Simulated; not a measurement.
Geometry optimisation, DFT PBEsol, scalar-relativistic, plane waves, PAW.

The input (input.yaml):

```yaml
crystal:
  lattice:
    - [6.58, 0.0, 0.0]
    - [0.0, 6.58, 0.0]
    - [0.0, 0.0, 5.93]
  atoms:
    - { symbol: Zr, position: [0.0, 0.0, 0.0] }
    - { symbol: Zr, position: [0.0, 0.5, 0.25] }
    - { symbol: Si, position: [0.0, 0.0, 0.5] }
    - { symbol: Si, position: [0.5, 0.0, 0.25] }
    - { symbol: O, position: [0.0, 0.21, 0.33] }
    - { symbol: O, position: [0.29, 0.0, 0.08] }
    - { symbol: O, position: [0.5, 0.29, 0.83] }
    - { symbol: O, position: [0.71, 0.0, 0.08] }
    - { symbol: O, position: [0.5, 0.79, 0.42] }
    - { symbol: O, position: [0.29, 0.5, 0.17] }
    - { symbol: O, position: [0.5, 0.21, 0.42] }
    - { symbol: O, position: [0.21, 0.0, 0.67] }
    - { symbol: Zr, position: [0.5, 0.5, 0.5] }
    - { symbol: Zr, position: [0.5, 0.0, 0.75] }
    - { symbol: Si, position: [0.5, 0.5, 0.0] }
    - { symbol: Si, position: [0.0, 0.5, 0.75] }
    - { symbol: O, position: [0.5, 0.71, 0.83] }
    - { symbol: O, position: [0.79, 0.5, 0.58] }
    - { symbol: O, position: [0.0, 0.79, 0.33] }
    - { symbol: O, position: [0.21, 0.5, 0.58] }
    - { symbol: O, position: [0.0, 0.29, 0.92] }
    - { symbol: O, position: [0.79, 0.0, 0.67] }
    - { symbol: O, position: [0.0, 0.71, 0.92] }
    - { symbol: O, position: [0.71, 0.5, 0.17] }
    - { symbol: Fe, position: [0.41395096, 0.2460811, 0.12552491], spin: 2.5 }
magnetization:
  spin_polarized: true
basis:
  ecutwfc: 420.0
kpoints:
  mp_grid: { grid: [2, 2, 2] }
hamiltonian:
  xc: pbesol
  pseudopotentials: { kind: paw, paw: { folder: soft_1 } }
scf:
  occupations: { method: fermi_dirac, width: 0.02 }
  lower_state_search: "off"
relax:
  f_tol: 0.03
  max_steps: 60
  adjacent_minimum: "off"
```

Launched with:

```bash
$ dft run input.yaml --threads 4 --pin off --max-ram 10240MiB --backend cpu --events-out ev --progress --plain --runs-dir out
```

Where does it end, and by what steps?

The forces met the threshold. No Hubbard correction was used and the magnetic state wasn't searched. Limits of this set-up: coarse k mesh, PAW files made for another functional, a small cell, in which the defect meets its images. After 9 steps the energy has fallen by 9.280 eV; Fe25 moved furthest, 0.97 Å. Joined: O5–Fe25 (2.99 → 2.11 Å), O21–Fe25 (3.00 → 2.11 Å).

| step | energy less start (eV) | largest force component (eV/Å) | accepted |
| --- | --- | --- | --- |
| 0 | 0.0000 | 6.663 | yes |
| 1 | -4.8106 | 3.191 | yes |
| 2 | -7.4051 | 3.066 | yes |
| 3 | -8.1576 | 2.177 | yes |
| 4 | -8.7600 | 1.417 | yes |
| 5 | -9.1230 | 0.700 | yes |
| 6 | -9.1925 | 0.962 | yes |
| 7 | -9.2723 | 0.161 | yes |
| 8 | -9.2789 | 0.046 | yes |
| 9 | -9.2795 | 0.011 | yes |

```xyz
25
Lattice="6.5800 0.0000 0.0000 0.0000 6.5800 0.0000 0.0000 0.0000 5.9300" Properties=species:S:1:pos:R:3
Zr 0.008 -0.048 -0.023
Zr 0.008 3.336 1.506
Si 0.034 0.007 2.972
Si 3.364 -0.030 1.488
O 0.041 1.236 1.906
O 2.122 -0.287 0.430
O 3.298 2.079 4.854
O 4.540 0.007 0.389
O 3.423 5.374 2.593
O 2.123 3.575 1.053
O 3.298 1.209 2.559
O 1.265 -0.033 4.024
Zr 3.334 3.310 2.962
Zr 3.334 -0.022 4.450
Si 3.364 3.318 -0.005
Si 0.034 3.281 4.441
O 3.424 4.494 4.820
O 5.392 3.247 3.385
O -0.018 5.386 1.903
O 1.265 3.321 3.389
O 0.041 2.052 5.506
O 5.391 0.041 4.028
O -0.018 4.482 5.509
O 4.540 3.281 1.093
Fe 1.757 1.644 0.741
```

Time of the run: 80 s on 4 threads of Arm Neoverse V1, with other jobs on the host, peak memory 1.1 GiB.
